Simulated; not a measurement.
# BeBH (triplet): the correlation ladder at scale of all distances = 1.119, cc-pVDZ, part 2 of 2

Gaussian basis; cc-pVDZ, core rule «outside noble gas», up to 2 orbitals frozen. Earlier steps stand in the parts before.

## Step 9: CASSCF and MRCISD+Q, 4 electrons in 4 orbitals

Input file in.yaml:

```yaml
crystal:
  periodic: [false, false, false]
  atoms:
    - {symbol: B, position_ang: [0.000000, 0.000000, 0.232535]}
    - {symbol: Be, position_ang: [0.000000, 0.000000, -1.796003]}
    - {symbol: H, position_ang: [0.000000, 0.000000, 1.563468]}
basis:
  gaussian: {orbitals: cc-pVDZ}
magnetization: {spin_polarized: false, initial_magnetization: 2}
correlation: {method: fic_mrcisd_q, electrons: outside_noble_gas, active_space: {window: {electrons: 4, orbitals: 4}}}
```

Launch:

```
> dft run in.yaml --threads 1 --pin off --events-out ev --progress --plain --max-ram 2393MiB
```

Log:

```text
Functional definition: HF
  name "HF"
  cite "Fock, Z. Phys. 61, 126 (1930) doi:10.1007/BF01340294"
  parent pbe
  exchange = exact_x
  correlation = 0
307 factors; integrals over basis functions are off by at most 9.1e-4 eV
mean field evaluation 1: about -1080.0684 eV, gradient 8.1e0 eV
mean field evaluation 2: about -1080.0899 eV, gradient 8.2e0 eV
mean field evaluation 4: about -1081.5158 eV, gradient 1.5e0 eV
mean field evaluation 8: about -1081.5730 eV, gradient 7.8e-4 eV
mean field evaluation 16: about -1081.5736 eV, gradient 1.1e-1 eV
mean field -1081.57299877 eV, -39.7470745884 hartree, gradient 2.7e-6 eV, S^2 2.000000; 2 other end points of the search recorded, 0 dependent functions left out
reference -1081.57299877 eV, -39.7470745884 hartree; 6, 4 occupied and 27, 29 virtual orbitals, 307 factors
state -1082.04129915 eV, -39.7642843100 hartree
contracted CI cycle   1: correlation 0.00000000 eV, 0.0000000000 hartree, residual 1.00e1 eV
contracted CI cycle   2: correlation -2.21265784 eV, -0.0813136758 hartree, residual 2.06e0 eV
contracted CI cycle   3: correlation -2.32218589 eV, -0.0853387573 hartree, residual 6.82e-1 eV
contracted CI cycle   4: correlation -2.33545524 eV, -0.0858263970 hartree, residual 2.51e-1 eV
contracted CI cycle   5: correlation -2.33729260 eV, -0.0858939187 hartree, residual 1.04e-1 eV
contracted CI cycle   6: correlation -2.33758397 eV, -0.0859046264 hartree, residual 4.22e-2 eV
contracted CI cycle   7: correlation -2.33762762 eV, -0.0859062305 hartree, residual 1.62e-2 eV
contracted CI cycle   8: correlation -2.33763424 eV, -0.0859064740 hartree, residual 6.69e-3 eV
contracted CI cycle   9: correlation -2.33763546 eV, -0.0859065185 hartree, residual 2.72e-3 eV
contracted CI cycle  10: correlation -2.33763566 eV, -0.0859065261 hartree, residual 1.10e-3 eV
state -1082.04129915 eV, -39.7642843100 hartree; corrected -1084.54932103 eV, -39.8564524140 hartree
state -1081.89359982 eV, -39.7588564596 hartree
contracted CI cycle   1: correlation 0.00000000 eV, 0.0000000000 hartree, residual 1.06e1 eV
contracted CI cycle   2: correlation -2.34039125 eV, -0.0860077921 hartree, residual 2.11e0 eV
contracted CI cycle   3: correlation -2.45582896 eV, -0.0902500496 hartree, residual 6.55e-1 eV
contracted CI cycle   4: correlation -2.46867031 eV, -0.0907219606 hartree, residual 2.61e-1 eV
contracted CI cycle   5: correlation -2.47067163 eV, -0.0907955079 hartree, residual 1.01e-1 eV
contracted CI cycle   6: correlation -2.47098641 eV, -0.0908070756 hartree, residual 4.23e-2 eV
contracted CI cycle   7: correlation -2.47103873 eV, -0.0908089985 hartree, residual 1.69e-2 eV
contracted CI cycle   8: correlation -2.47104718 eV, -0.0908093089 hartree, residual 6.82e-3 eV
contracted CI cycle   9: correlation -2.47104853 eV, -0.0908093586 hartree, residual 2.92e-3 eV
contracted CI cycle  10: correlation -2.47104878 eV, -0.0908093678 hartree, residual 1.26e-3 eV
contracted CI cycle  11: correlation -2.47104883 eV, -0.0908093694 hartree, residual 5.11e-4 eV
state -1081.89359982 eV, -39.7588564596 hartree; corrected -1084.54013805 eV, -39.8561149458 hartree
state -1082.04129915 eV, -39.7642843100 hartree; corrected -1084.54932103 eV, -39.8564524140 hartree
Total energy: -1084.54932103 eV, -39.8564524140 hartree
```

Wall time 1 s (1 thread of Arm Neoverse V1, shared host).

From the report: 18 determinants; active occupations 1.97, 1.00, 1.00, 0.03.

## Step 10: CASSCF and NEVPT2, 4 electrons in 4 orbitals

in.yaml: that of step 9 with these lines changed.

```diff
@@ -9,2 +9,2 @@
 magnetization: {spin_polarized: false, initial_magnetization: 2}
-correlation: {method: fic_mrcisd_q, electrons: outside_noble_gas, active_space: {window: {electrons: 4, orbitals: 4}}}
+correlation: {method: sc_nevpt2, electrons: outside_noble_gas, active_space: {window: {electrons: 4, orbitals: 4}}}
```

Launched as before.

Log:

```text
Functional definition: HF
  name "HF"
  cite "Fock, Z. Phys. 61, 126 (1930) doi:10.1007/BF01340294"
  parent pbe
  exchange = exact_x
  correlation = 0
307 factors; integrals over basis functions are off by at most 9.1e-4 eV
mean field evaluation 1: about -1080.0684 eV, gradient 8.1e0 eV
mean field evaluation 2: about -1080.0899 eV, gradient 8.2e0 eV
mean field evaluation 4: about -1081.5158 eV, gradient 1.5e0 eV
mean field evaluation 8: about -1081.5730 eV, gradient 7.8e-4 eV
mean field evaluation 16: about -1081.5736 eV, gradient 1.1e-1 eV
mean field -1081.57299877 eV, -39.7470745884 hartree, gradient 2.7e-6 eV, S^2 2.000000; 2 other end points of the search recorded, 0 dependent functions left out
reference -1081.57299877 eV, -39.7470745884 hartree; 6, 4 occupied and 27, 29 virtual orbitals, 307 factors
state -1082.04129915 eV, -39.7642843100 hartree
state -1082.04129915 eV, -39.7642843100 hartree; corrected -1083.76049470 eV, -39.8274635811 hartree
state -1081.89359982 eV, -39.7588564596 hartree
state -1081.89359982 eV, -39.7588564596 hartree; corrected -1083.74775785 eV, -39.8269955103 hartree
state -1082.04129915 eV, -39.7642843100 hartree; corrected -1083.76049470 eV, -39.8274635811 hartree
Total energy: -1083.76049470 eV, -39.8274635811 hartree
```

Run time: 0.57 s. Hardware: 1 thread of Arm Neoverse V1, shared host.

From the report: 18 determinants; active occupations 1.97, 1.00, 1.00, 0.03.

## Step 11: Full CI

in.yaml: that of step 10 with these lines changed.

```diff
@@ -9,2 +9,2 @@
 magnetization: {spin_polarized: false, initial_magnetization: 2}
-correlation: {method: sc_nevpt2, electrons: outside_noble_gas, active_space: {window: {electrons: 4, orbitals: 4}}}
+correlation: {method: fci, electrons: outside_noble_gas}
```

Launched as before.

Log:

```text
Functional definition: HF
  name "HF"
  cite "Fock, Z. Phys. 61, 126 (1930) doi:10.1007/BF01340294"
  parent pbe
  exchange = exact_x
  correlation = 0
573 factors; integrals over basis functions are off by at most 2.3e-7 eV
mean field evaluation 1: about -1080.0700 eV, gradient 8.1e0 eV
mean field evaluation 2: about -1080.0903 eV, gradient 8.2e0 eV
mean field evaluation 4: about -1081.5153 eV, gradient 1.5e0 eV
mean field evaluation 8: about -1081.5730 eV, gradient 7.4e-4 eV
mean field evaluation 16: about -1081.5732 eV, gradient 8.6e-2 eV
mean field -1081.57302806 eV, -39.7470756646 hartree, gradient 1.2e-6 eV, S^2 2.000000; 2 other end points of the search recorded, 0 dependent functions left out
mean field evaluation 32: about -1081.6667 eV, gradient 3.1e-1 eV
2 core orbitals not correlated: weight in the atoms' cores, before any rotation towards them, 1.000 or more for the frozen orbitals, at most 0.000 for the correlated occupied ones
reference -1081.57302806 eV, -39.7470756646 hartree; 4, 2 occupied and 27, 29 virtual orbitals, 573 factors
state -1084.55803805 eV, -39.8567727585 hartree
Total energy: -1084.55803805 eV, -39.8567727585 hartree
```

Wall time 49 s (1 thread of Arm Neoverse V1, shared host); peak memory 0.56 GiB.

From the report: 5,050,836 determinants, symmetry B1.

## Step 12: Natural occupations

Natural occupations of the FCI state about the gap (report; correlated orbitals 1 to 10): 1.947, 1.913, 0.986, 0.978, 0.035, 0.035, 0.027, 0.020, 0.012, 0.009. The count of effectively unpaired electrons, Σ n²(2 − n)², is 2.05; a single determinant of this spin has 2.

## Step 13: Misses and costs

The yardstick is full CI for this spin, exact in this basis with these frozen cores. Rows without a time are mean-field rows or come out of runs for another level: lower rungs of the coupled-cluster runs, CASSCF and MRCISD of the multireference runs, or the Hartree-Fock search.

Differences are taken before rounding.

```
       method  energy from the lowest ROHF (kJ/mol)  from FCI (kJ/mol)    time
          ROHF                                  0.0             +288.0        
          UHF                                 -9.4             +278.7        
         RMP2                               -210.6              +77.4        
         UMP2                               -210.1              +77.9        
         CISD                               -268.0              +20.0  0.69 s
        RCCSD                               -276.8              +11.2        
        UCCSD                               -277.1              +10.9        
     RCCSD(T)                               -284.7               +3.3  0.72 s
     UCCSD(T)                               -284.7               +3.3  0.84 s
      BCCD(T)                               -284.8               +3.2  0.87 s
       RCCSDT                               -287.6               +0.5        
       UCCSDT                               -287.6               +0.4        
    RCCSDT(Q)                               -287.9               +0.1   3.8 s
    UCCSDT(Q)                               -287.9               +0.1   3.9 s
  CASSCF pair                                -45.2             +242.8        
  NEVPT2 pair                               -211.1              +77.0  0.57 s
  MRCISD pair                               -270.7              +17.3        
MRCISD+Q pair                               -287.2               +0.8     1 s
          FCI                               -288.0                  0    49 s
```

Among the levels timed on like hardware and quicker than the yardstick, those that no quicker one beats, quickest first: NEVPT2 pair (0.57 s, +77.0 kJ/mol); CISD (0.69 s, +20.0 kJ/mol); RCCSD(T) (0.72 s, +3.3 kJ/mol); BCCD(T) (0.87 s, +3.2 kJ/mol); MRCISD+Q pair (1 s, +0.8 kJ/mol); RCCSDT(Q) (3.8 s, +0.1 kJ/mol); UCCSDT(Q) (3.9 s, +0.1 kJ/mol). Runs this short are mostly start-up, so their order is noise.

## Step 14: Summary of results

This closing draws on all 2 parts.

| quantity | value |
| --- | --- |
| FCI from the ROHF energy | -2.9850 eV |
| RMP2 from FCI | +77.4 kJ/mol |
| UMP2 from FCI | +77.9 kJ/mol |
| RCCSD from FCI | +11.2 kJ/mol |
| RCCSD(T) from FCI | +3.3 kJ/mol |
| UCCSD(T) from FCI | +3.3 kJ/mol |
| RCCSDT(Q) from FCI | +0.1 kJ/mol |
| UCCSDT(Q) from FCI | +0.1 kJ/mol |
| NEVPT2 pair from FCI | +77.0 kJ/mol |
| MRCISD+Q pair from FCI | +0.8 kJ/mol |
| levels within 1 kcal/mol (43 meV) | RCCSD(T), UCCSD(T), BCCD(T), RCCSDT, UCCSDT, RCCSDT(Q), UCCSDT(Q), MRCISD+Q pair |
| T1 diagnostic | 0.026 |
| effectively unpaired electrons | 2.05 |

What this shows: RCCSD(T) lands +3.3 kJ/mol from the yardstick (1.1 % of the correlation energy). One determinant dominates. Of the multireference levels listed MRCISD+Q pair comes nearest in total energy (+0.8 kJ/mol), which doesn't show that its space is the better one. These misses are within one basis, not against nature; the frozen cores of restricted and unrestricted runs differ, which can shift their rows.

Levels on UHF freeze UHF's core orbitals, full CI those of ROHF, so the U rows can settle a little off it for that reason alone.

With open shells the CI space here admits some higher excitations, so it is larger than plain CISD.
